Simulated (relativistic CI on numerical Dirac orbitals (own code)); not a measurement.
# Db II (Db⁺): levels and lines

What are the lowest levels and the strongest lines of Db⁺? One CI run answers it; further runs change one setting each.

The numbers are computed with relativistic CI on numerical Dirac orbitals (own code) version 4 (Dirac-Coulomb-Breit CI, KLI orbitals optimised for each configuration, model QED (radiative potential, 1s self-energy scaled to tabulated hydrogen-like ionisation energies), valence Slater integrals scaled by 0.85, P86 correlation energy added to each configuration), except any that are marked as measured or tabulated.

## 1. What is computed

- ion: Db⁺ (Db II)
- nuclear charge: 105
- electrons: 104
- isotope: A = 268
- first configuration typed: [Rn] 5f14 6d2 7s2

Outer shells as boxes (Hund's rule):

first configuration typed
```
[Rn] core
5f [↑↓][↑↓][↑↓][↑↓][↑↓][↑↓][↑↓]
6d [↑ ][↑ ][  ][  ][  ]
7s [↑↓]
```

## 2. CI with the chosen configurations

Settings of the run:

```ini
atom Db  Z=105  charge=1  electrons=104
nucleus A=268  rms_radius_fm=5.9599
hamiltonian dirac-coulomb  breit=on  qed=on  c_scale=1
orbitals kli  potential=per-configuration
slater_scale 0.85
correlation p86
mixing on
configurations
  [Rn] 5f14 6d2 7s2
  [Rn] 5f14 6d3 7s
  [Rn] 5f14 6d4
  [Rn] 5f14 6d2 7s 7p
  [Rn] 5f14 6d 7s2 7p
  [Rn] 5f14 6d3 7p
  [Rn] 5f14 6d2 7s 7d
  [Rn] 5f14 6d 6f 7s2
  [Rn] 5f14 6d2 7s 7f
  [Rn] 5f14 6d 7s2 8s
  [Rn] 5f14 6d 7s2 8p
  [Rn] 5f14 6d3 7d
  [Rn] 5f14 6d2 7s 8s
  [Rn] 5f14 7s2 7p2
  [Rn] 5f14 7s 7p3
  [Rn] 5f14 7s 7p2 7d
  [Rn] 5f14 7s 7p2 7f
  [Rn] 5f14 6d2 7p2
  [Rn] 5f14 6d 7p3
  [Rn] 5f14 6d 6f 7p2
  [Rn] 5f14 6d 7s 7p2
  [Rn] 5f14 6d 7p2 7d
  [Rn] 5f14 6f 7s 7p2
  [Rn] 5f14 6d 7p2 7f
end
```

Launch:

```sh
> python run_levels.py task.json out
```

The settings of every run stand in task.json; they run in order.

Main fields of the result record, rounded:

```text
{
  "status": "converged",
  "levels [i, E_cm, J2, conf, term, w_term, jj, w_jj, g, tau_s, A_per_gI_MHz, B_per_Q_MHz]": [
    [0, 0, 4, "6d2 7s2", "3F", 0.7528, "6d3/2^2", 0.8781, 0.7388, "-", 818.8, 337.2],
    [1, 5135.3932, 0, "6d2 7s2", "3P", 0.6791, "6d3/2^2", 0.6266, "-", 601.1, "-", "-"],
    [2, 6341.3076, 6, "6d2 7s2", "3F", 0.9099, "6d3/2 6d5/2", 0.9099, 1.084, 0.1887, 1024, 211.3],
    [3, 7704.275, 4, "6d2 7s2", "3P", 0.4023, "6d3/2 6d5/2", 0.6881, 1.268, 0.5076, 4983, -463.4],
    [4, 7846.2024, 2, "6d2 7s2", "3P", 0.6539, "6d3/2 6d5/2", 0.6539, 1.464, 1.746, 3902, 135.6],
    [5, 10292.74, 2, "6d3 7s", "5F", 0.8685, "6d3/2^3 7s", 0.5397, 0.0981, "-", -1.682e+04, -159.4],
    [6, 10829.408, 8, "6d2 7s2", "3F", 0.6936, "6d3/2 6d5/2", 0.5935, 1.193, 0.706, 1351, 896.8],
    [7, 11980.668, 4, "6d3 7s", "5F", 0.8961, "6d3/2^2 6d5/2 7s", 0.5936, 1.013, 1.951, 3763, -297.2],
    [8, 14402.555, 6, "6d3 7s", "5F", 0.9406, "6d3/2^2 6d5/2 7s", 0.7472, 1.247, 0.846, 7421, -542.8],
    [9, 15639.853, 4, "6d2 7s2", "1D", 0.4534, "6d5/2^2", 0.6622, 1.176, 0.09998, 3393, -285.8],
    [10, 16642.737, 8, "6d3 7s", "5F", 0.4842, "6d3/2^2 6d5/2 7s", 0.3828, 1.197, "-", 5811, 408.2],
    [11, 17585.942, 8, "6d3 7s", "5F", 0.4356, "6d3/2 6d5/2^2 7s", 0.3947, 1.189, "-", 3162, 108.1],
    [12, 18086.198, 4, "6d 7s2 7p", "3F*", 0.3951, "6d3/2 7p1/2", 0.5518, 0.7216, "-", 1832, 150.3],
    [13, 19425.89, 10, "6d3 7s", "5F", 0.8079, "6d3/2 6d5/2^2 7s", 0.4742, 1.36, 2.007, 8246, -539.5],
    [14, 21469.069, 2, "6d3 7s", "5P", 0.8968, "6d3/2^2 6d5/2 7s", 0.6189, 2.391, "-", 2.567e+04, 168.2],
    [15, 22077.638, 4, "6d3 7s", "5P", 0.7158, "6d3/2^2 6d5/2 7s", 0.3543, 1.687, "-", 1.419e+04, -1132],
    [16, 24447.881, 6, "6d3 7s", "5P", 0.8467, "6d3/2 6d5/2^2 7s", 0.5334, 1.589, "-", 1.162e+04, 747.2],
    [17, 25436.587, 6, "6d3 7s", "3G", 0.7458, "6d3/2^2 6d5/2 7s", 0.6926, 0.8603, 0.008246, -5417, 679.2],
    [18, 26033.206, 8, "6d3 7s", "3G", 0.5428, "6d3/2^2 6d5/2 7s", 0.68, 0.9911, 0.07068, -604.2, 1075],
    [19, 26445.124, 4, "6d3 7s", "3F", 0.544, "6d3/2^2 6d5/2 7s", 0.4355, 0.9114, 0.001559, 5443, -754.3],
    [20, 26551.596, 2, "6d 7s2 7p", "3D*", 0.4546, "6d3/2 7p1/2", 0.5687, 0.5942, 6.156e-08, -7840, 507.6],
    [21, 26662.595, 0, "6d3 7s", "3P", 0.4985, "6d3/2^2 6d5/2 7s", 0.496, "-", 0.02596, "-", "-"],
    [22, 26809.686, 2, "6d3 7s", "3D", 0.4904, "6d3/2^2 6d5/2 7s", 0.3315, 0.8343, "-", -1.054e+04, -487.3],
    [23, 27118.967, 4, "6d2 7s 7p", "5G*", 0.5189, "6d3/2^2 7s 7p1/2", 0.5271, 0.6876, 1.035e-07, -2548, 575.5],
    [24, 27471.116, 6, "6d2 7s 7p", "5G*", 0.3445, "6d3/2^2 7s 7p1/2", 0.4688, 1.045, 1.345e-07, 8035, -296],
    [25, 27996.217, 10, "6d3 7s", "3H", 0.4542, "6d3/2^2 6d5/2 7s", 0.5316, 1.14, 0.115, 7051, 987.8],
    [26, 30091.664, 4, "6d 7s2 7p", "3D*", 0.2271, "6d5/2 7p1/2", 0.5107, 1.129, 6.185e-08, -1223, 281.9],
    [27, 30505.404, 8, "6d3 7s", "3H", 0.5091, "6d3/2 6d5/2^2 7s", 0.4202, 0.9232, 0.005423, 401.7, 967.2],
    [28, 30780.626, 4, "6d3 7s", "3D", 0.5225, "6d3/2 6d5/2^2 7s", 0.6135, 1.096, "-", 9914, -238.2],
    [29, 31064.163, 6, "6d3 7s", "3D", 0.3829, "6d3/2 6d5/2^2 7s", 0.6484, 1.173, "-", 2179, -658.5],
    [30, 31843.218, 0, "6d2 7s2", "1S", 0.5471, "6d5/2^2", 0.5569, "-", 0.01166, "-", "-"],
    [31, 32275.982, 2, "6d3 7s", "3P", 0.3995, "6d3/2 6d5/2^2 7s", 0.541, 1.203, "-", -6074, -246.2],
    [32, 32748.511, 12, "6d3 7s", "3H", 0.969, "6d3/2 6d5/2^2 7s", 0.969, 1.167, "-", 6905, 1635],
    [33, 32903.966, 6, "6d2 7s 7p", "5G*", 0.3942, "6d3/2 6d5/2 7s 7p1/2", 0.6027, 1.092, 5.969e-08, 3741, -17.06],
    [34, 33755.772, 6, "6d3 7s", "3D", 0.4606, "6d3/2 6d5/2^2 7s", 0.6253, 1.207, "-", 6111, 286.9],
    [35, 34280.142, 10, "6d3 7s", "3H", 0.4884, "6d5/2^3 7s", 0.4854, 1.122, "-", 3700, 536],
    [36, 34805.727, 8, "6d3 7s", "3F", 0.6033, "6d3/2 6d5/2^2 7s", 0.5873, 1.179, "-", -2534, 210.3],
    [37, 35057.797, 4, "6d3 7s", "3P", 0.5299, "6d3/2^2 6d5/2 7s", 0.5069, 1.307, "-", -8255, 562.2],
    [38, 35740.673, 2, "6d3 7s", "3P", 0.5222, "6d3/2 6d5/2^2 7s", 0.4827, 1.405, "-", 2.393e+04, 172.5],
    [39, 35853.421, 4, "6d2 7s 7p", "5F*", 0.2226, "6d3/2^2 7s 7p1/2", 0.4185, 1.003, 1.898e-08, 6277, 1787],
    [40, 35972.145, 8, "6d2 7s 7p", "5G*", 0.7033, "6d3/2 6d5/2 7s 7p1/2", 0.7293, 1.171, 5.106e-08, 8319, -453.4],
    [41, 36227.296, 2, "6d2 7s 7p", "5F*", 0.4168, "6d3/2^2 7s 7p1/2", 0.462, 0.7096, 1.064e-08, -6463, -226.9],
    [42, 36585.079, 4, "6d3 7s", "1D", 0.2593, "6d3/2 6d5/2^2 7s", 0.4344, 1.22, "-", 1174, -304.1],
    [43, 37582.365, 8, "6d3 7s", "3F", 0.6508, "6d3/2 6d5/2^2 7s", 0.5787, 1.21, "-", 6014, 256.4],
    [44, 37748.697, 0, "6d4", "5D", 0.5715, "6d3/2^2 6d5/2^2", 0.3318, "-", "-", "-", "-"],
    "... 155 more rows left out ..."
  ],
  "lines, the strongest and those to the lowest levels [upper, lower, type, S_au, A_per_s, branching]": [
    [2, 0, "M1", 5.393, 5.299, 1],
    [3, 0, "M1", 0.7941, 1.959, 0.9943],
    [6, 2, "M1", 5.195, 1.408, 0.9937],
    [9, 2, "M1", 0.3583, 1.554, 0.1554],
    [10, 2, "M1", 0.6949, 2.277, "-"],
    [11, 2, "M1", 0.7605, 3.24, "-"],
    [16, 0, "E2", 8.021, 1.121, "-"],
    [17, 0, "E2", 84.75, 14.44, 0.1191],
    [18, 0, "E2", 54.97, 8.179, 0.5781],
    [18, 2, "E2", 38.88, 1.433, 0.1013],
    [19, 0, "E2", 105.3, 30.51, 0.04757],
    [21, 0, "E2", 19.75, 29.81, 0.7737],
    [25, 2, "E2", 56.08, 2.719, 0.3126],
    [27, 0, "E2", 19.66, 6.464, 0.03506],
    [27, 2, "E2", 54.5, 5.587, 0.0303],
    [142, 2, "E1", 13.1, 5.697e+08, 0.6314],
    [179, 6, "E1", 17.68, 7.453e+08, 0.7526],
    [196, 11, "E1", 13.13, 4.373e+08, 0.388]
  ],
  "n_levels_all": 2011,
  "total_energy [Ha]": -39599.514886,
  "configurations [conf, odd, states, E_av_cm, breit_Ha, qed_Ha, corr_Ha]": [
    ["6d2 7s2", 0, 45, 18488.7, 61.73, 44.44, -7.757],
    ["6d3 7s", 0, 240, 34665.1, 61.73, 44.44, -7.762],
    ["6d4", 0, 210, 58308.2, 61.73, 44.44, -7.767],
    ["6d2 7s 7p", 1, 540, 63408.6, 61.73, 44.44, -7.749],
    ["6d 7s2 7p", 1, 60, 51623.5, 61.74, 44.44, -7.744],
    ["6d3 7p", 1, 720, 83024, 61.73, 44.44, -7.753],
    ["6d2 7s 7d", 0, 900, 104919, 61.73, 44.44, -7.737],
    ["6d 7s2 6f", 1, 140, 110336, 61.73, 44.44, -7.728],
    ["6d2 7s 7f", 1, 1260, 127109, 61.73, 44.44, -7.73],
    ["6d 7s2 8s", 0, 20, 86781.5, 61.74, 44.44, -7.732],
    ["6d 7s2 8p", 1, 60, 101203, 61.73, 44.44, -7.729],
    ["6d3 7d", 0, 1200, 119193, 61.73, 44.44, -7.744],
    ["6d2 7s 8s", 0, 180, 93914.9, 61.73, 44.44, -7.738],
    ["7s2 7p2", 0, 15, 97769.5, 61.74, 44.45, -7.735],
    "... 10 more rows left out ..."
  ],
  "radial 6d2 7s2 [Ha, bohr]": {"<r^-3>(6d)": 9.4581, "<r^1>(6d)": 2.3333, "<r^2>(6d)": 6.4151, "<r^4>(6d)": 75.268, "F2(6d,6d)": 0.20062, "F4(6d,6d)": 0.13139, "zeta(6d)": 0.013471},
  "radial 6d3 7s [Ha, bohr]": {"<r^-3>(6d)": 9.0704, "<r^1>(6d)": 2.3699, "<r^2>(6d)": 6.6279, "<r^4>(6d)": 80.702, "F2(6d,6d)": 0.19706, "F4(6d,6d)": 0.12885, "zeta(6d)": 0.012212, "<r^1>(7s)": 2.9638, "<r^2>(7s)": 9.8602, "<r^4>(7s)": 145.63, "G2(6d,7s)": 0.13359},
  "ionisation_energy [eV]": 15.1668
}
```

Wall time 7.7 s (1 thread of Intel Xeon Platinum 8259CL at 2.50GHz (Skylake/Cascade Lake), shared host).

The same levels in spectroscopic notation (° marks odd parity):

```
                         level  energy (cm⁻¹)  LS purity (%)  jj purity (%)  radiative lifetime (s)
                   6d2 7s2 3F2            0.0             75             88                       -
                   6d2 7s2 3P0         5135.4             68             63                   6e+02
                   6d2 7s2 3F3         6341.3             91             91                    0.19
     6d2 7s2 [6d3/2 6d5/2] J=2         7704.3             40             69                    0.51
                   6d2 7s2 3P1         7846.2             65             65                     1.7
                    6d3 7s 5F1        10292.7             87             54                       -
                   6d2 7s2 3F4        10829.4             69             59                    0.71
                    6d3 7s 5F2        11980.7             90             59                       2
                    6d3 7s 5F3        14402.6             94             75                    0.85
         6d2 7s2 [6d5/2^2] J=2        15639.9             45             66                     0.1
       6d3 7s 5F4 + 6d2 7s2 1G        16642.7             48             38                       -
  6d3 7s 5F4 + 6d2 7s2 1G (ii)        17585.9             44             39                       -
6d 7s2 7p 3F°2 + 6d2 7s 7p 3F°        18086.2             40             55                       -
                    6d3 7s 5F5        19425.9             81             47                       2
```

Where the configurations lie:

```csv
configuration,levels among the lowest 60,parity,lowest (cm⁻¹),highest (cm⁻¹)
6d2 7s2,8,even,0.0,31843
6d3 7s,32,even,10292.7,41717
6d 7s2 7p,5,odd,18086.2,41655
6d2 7s 7p,12,odd,27119,41984
6d4,3,even,37749,40656
```

The strongest allowed lines among the lowest 200 of 2011 levels, ranked by gA:

```csv
upper,lower,wavelength (nm),A (1/s)
6d2 7s 7p 3G°5 + 6d3 7p 3I° (iii),6d2 7s2 3F4,163.5,7.45e+08
6d2 7s 7p 3G°4 + 6d3 7p 5G° (iii),6d2 7s2 3F3,173.0,5.7e+08
6d3 7p [6d3/2 6d5/2^2 7p3/2] J=5°,6d3 7s 5F4 + 6d2 7s2 1G (ii),176.8,4.37e+08
6d3 7p 5G°4 + 6d2 7s 7p 3F°,6d2 7s2 3F4,193.0,4.66e+08
6d2 7s 7p 3F°2 (iv),6d2 7s2 3F2,173.3,7.73e+08
6d3 7p 5D°3 + 6d2 7s 7p 3F° (ii),6d2 7s2 3F4,161.0,5.43e+08
6d3 7p 5G°5 + 3I°,6d3 7s 5F4 + 6d2 7s2 1G,196.2,3.33e+08
6d3 7p 3I°6 + 3H°,6d3 7s 3H6,241.3,2.62e+08
6d3 7p 3I°6 + 3H°,6d3 7s 5F5,182.6,2.57e+08
6d2 7s 7p 3F°4 + 1G° (iv),6d3 7s 5F4 + 6d2 7s2 1G,182.2,3.7e+08
```

## 3. No correlation estimate

The settings differ from step 2 so:

```diff
@@ -5,3 +5,3 @@
 slater_scale 0.85
-correlation p86
+correlation none
 mixing on
```

Results of the run:

```text
{
  "status": "converged",
  "levels [i, E_cm, J2, conf, term, w_term, w_jj]": [
    [0, 0, 4, "6d2 7s2", "3F", 0.7559, 0.8781],
    [1, 5392.7199, 0, "6d2 7s2", "3P", 0.6929, 0.6432],
    [2, 6368.4376, 6, "6d2 7s2", "3F", 0.9124, 0.9124],
    [3, 8003.476, 4, "6d2 7s2", "3P", 0.4113, 0.7122],
    [4, 8228.4052, 2, "6d2 7s2", "3P", 0.6868, 0.6868],
    [5, 10893.156, 8, "6d2 7s2", "3F", 0.6989, 0.5958],
    [6, 11390.018, 2, "6d3 7s", "5F", 0.8762, 0.5626],
    [7, 13088.414, 4, "6d3 7s", "5F", 0.8943, 0.5808],
    [8, 15543.962, 6, "6d3 7s", "5F", 0.9395, 0.7476],
    [9, 15890.679, 4, "6d 7s2 7p", "3F*", 0.4153, 0.5821],
    [10, 15966.267, 4, "6d2 7s2", "1D", 0.4527, 0.6919],
    [11, 17168.406, 8, "6d2 7s2", "1G", 0.5282, 0.4427],
    [12, 18405.909, 8, "6d3 7s", "5F", 0.7872, 0.5715],
    [13, 20570.759, 10, "6d3 7s", "5F", 0.8076, 0.4738],
    [14, 22527.896, 2, "6d3 7s", "5P", 0.8893, 0.6343],
    [15, 23014.876, 4, "6d3 7s", "5P", 0.713, 0.3754],
    "... 184 more rows left out ..."
  ],
  "n_levels_all": 2011,
  "total_energy [Ha]": -39591.758491,
  "configurations [conf, odd, states, E_av_cm, breit_Ha, qed_Ha, corr_Ha]": [
    ["6d2 7s2", 0, 45, 18540.5, 61.73, 44.44, "-"],
    ["6d3 7s", 0, 240, 35847.6, 61.73, 44.44, "-"],
    ["6d4", 0, 210, 60606.5, 61.73, 44.44, "-"],
    ["6d2 7s 7p", 1, 540, 61719.4, 61.73, 44.44, "-"],
    ["6d 7s2 7p", 1, 60, 48966.4, 61.74, 44.44, "-"],
    ["6d3 7p", 1, 720, 82373.5, 61.73, 44.44, "-"],
    ["6d2 7s 7d", 0, 900, 100640, 61.73, 44.44, "-"],
    ["6d 7s2 6f", 1, 140, 104114, 61.73, 44.44, "-"],
    ["6d2 7s 7f", 1, 1260, 121246, 61.73, 44.44, "-"],
    ["6d 7s2 8s", 0, 20, 81501.8, 61.74, 44.44, "-"],
    ["6d 7s2 8p", 1, 60, 95160.3, 61.73, 44.44, "-"],
    ["6d3 7d", 0, 1200, 116533, 61.73, 44.44, "-"],
    ["6d2 7s 8s", 0, 180, 89929.5, 61.73, 44.44, "-"],
    ["7s2 7p2", 0, 15, 93181.6, 61.74, 44.45, "-"],
    "... 10 more rows left out ..."
  ],
  "ionisation_energy [eV]": 14.2134
}
```

Run time: 7.7 s. Hardware: 1 thread of Intel Xeon Platinum 8259CL at 2.50GHz (Skylake/Cascade Lake), shared host.

How the levels moved (cm⁻¹, from the main run's lowest level): (levels that can't be paired are left out)

```
                         level  main run    shift
                   6d2 7s2 3P0    5135.4   +257.3
                   6d2 7s2 3F3    6341.3    +27.1
     6d2 7s2 [6d3/2 6d5/2] J=2    7704.3   +299.2
                   6d2 7s2 3P1    7846.2   +382.2
                    6d3 7s 5F1   10292.7  +1097.3
                   6d2 7s2 3F4   10829.4    +63.7
                    6d3 7s 5F2   11980.7  +1107.7
                    6d3 7s 5F3   14402.6  +1141.4
         6d2 7s2 [6d5/2^2] J=2   15639.9   +326.4
6d 7s2 7p 3F°2 + 6d2 7s 7p 3F°   18086.2  -2195.5
```

## 4. Correlation estimate lda-sx

The settings differ from step 3 so:

```diff
@@ -5,3 +5,3 @@
 slater_scale 0.85
-correlation none
+correlation lda-sx
 mixing on
```

Results of the run:

```text
{
  "status": "converged",
  "levels [i, E_cm, J2, conf, term, w_term, w_jj]": [
    [0, 0, 4, "6d2 7s2", "3F", 0.7518, 0.8779],
    [1, 5063.0848, 0, "6d2 7s2", "3P", 0.675, 0.6219],
    [2, 6333.6782, 6, "6d2 7s2", "3F", 0.909, 0.909],
    [3, 7619.4678, 4, "6d2 7s2", "3P", 0.3993, 0.6809],
    [4, 7738.2797, 2, "6d2 7s2", "3P", 0.6432, 0.6432],
    [5, 10006.234, 2, "6d3 7s", "5F", 0.8644, 0.5311],
    [6, 10811.146, 8, "6d2 7s2", "3F", 0.692, 0.5927],
    [7, 11690.529, 4, "6d3 7s", "5F", 0.8958, 0.5971],
    [8, 14103.85, 6, "6d3 7s", "5F", 0.9409, 0.7472],
    [9, 15548.949, 4, "6d2 7s2", "1D", 0.4531, 0.6536],
    [10, 16434.033, 8, "6d3 7s", "5F", 0.5917, 0.4102],
    [11, 17439.155, 8, "6d2 7s2", "1G", 0.3864, 0.3926],
    [12, 18573.114, 4, "6d 7s2 7p", "3F*", 0.3892, 0.5429],
    [13, 19127.569, 10, "6d3 7s", "5F", 0.8079, 0.4742],
    [14, 21190.657, 2, "6d3 7s", "5P", 0.8986, 0.6147],
    [15, 21832.462, 4, "6d3 7s", "5P", 0.7158, 0.3484],
    "... 184 more rows left out ..."
  ],
  "n_levels_all": 2011,
  "total_energy [Ha]": -39603.141001,
  "configurations [conf, odd, states, E_av_cm, breit_Ha, qed_Ha, corr_Ha]": [
    ["6d2 7s2", 0, 45, 18477.7, 61.73, 44.44, -11.38],
    ["6d3 7s", 0, 240, 34354.4, 61.73, 44.44, -11.39],
    ["6d4", 0, 210, 57714.2, 61.73, 44.44, -11.4],
    ["6d2 7s 7p", 1, 540, 63746.9, 61.73, 44.44, -11.37],
    ["6d 7s2 7p", 1, 60, 52242.7, 61.74, 44.44, -11.37],
    ["6d3 7p", 1, 720, 83170.5, 61.73, 44.44, -11.38],
    ["6d2 7s 7d", 0, 900, 107021, 61.73, 44.44, -11.35],
    ["6d 7s2 6f", 1, 140, 112825, 61.73, 44.44, -11.34],
    ["6d2 7s 7f", 1, 1260, 129081, 61.73, 44.44, -11.35],
    ["6d 7s2 8s", 0, 20, 89034, 61.74, 44.44, -11.35],
    ["6d 7s2 8p", 1, 60, 104004, 61.73, 44.44, -11.34],
    ["6d3 7d", 0, 1200, 121244, 61.73, 44.44, -11.36],
    ["6d2 7s 8s", 0, 180, 96036.2, 61.73, 44.44, -11.35],
    ["7s2 7p2", 0, 15, 99009.3, 61.74, 44.45, -11.36],
    "... 10 more rows left out ..."
  ],
  "ionisation_energy [eV]": 15.2943
}
```

Run time: 8.1 s. Hardware: 1 thread of Intel Xeon Platinum 8259CL at 2.50GHz (Skylake/Cascade Lake), shared host.

How the levels moved (cm⁻¹, from the main run's lowest level): (levels that can't be paired are left out)

```
                         level  main run   shift
                   6d2 7s2 3P0    5135.4   -72.3
                   6d2 7s2 3F3    6341.3    -7.6
     6d2 7s2 [6d3/2 6d5/2] J=2    7704.3   -84.8
                   6d2 7s2 3P1    7846.2  -107.9
                    6d3 7s 5F1   10292.7  -286.5
                   6d2 7s2 3F4   10829.4   -18.3
                    6d3 7s 5F2   11980.7  -290.1
                    6d3 7s 5F3   14402.6  -298.7
         6d2 7s2 [6d5/2^2] J=2   15639.9   -90.9
       6d3 7s 5F4 + 6d2 7s2 1G   16642.7  -208.7
6d 7s2 7p 3F°2 + 6d2 7s 7p 3F°   18086.2  +486.9
```

(Continued in part 2 of 2.)
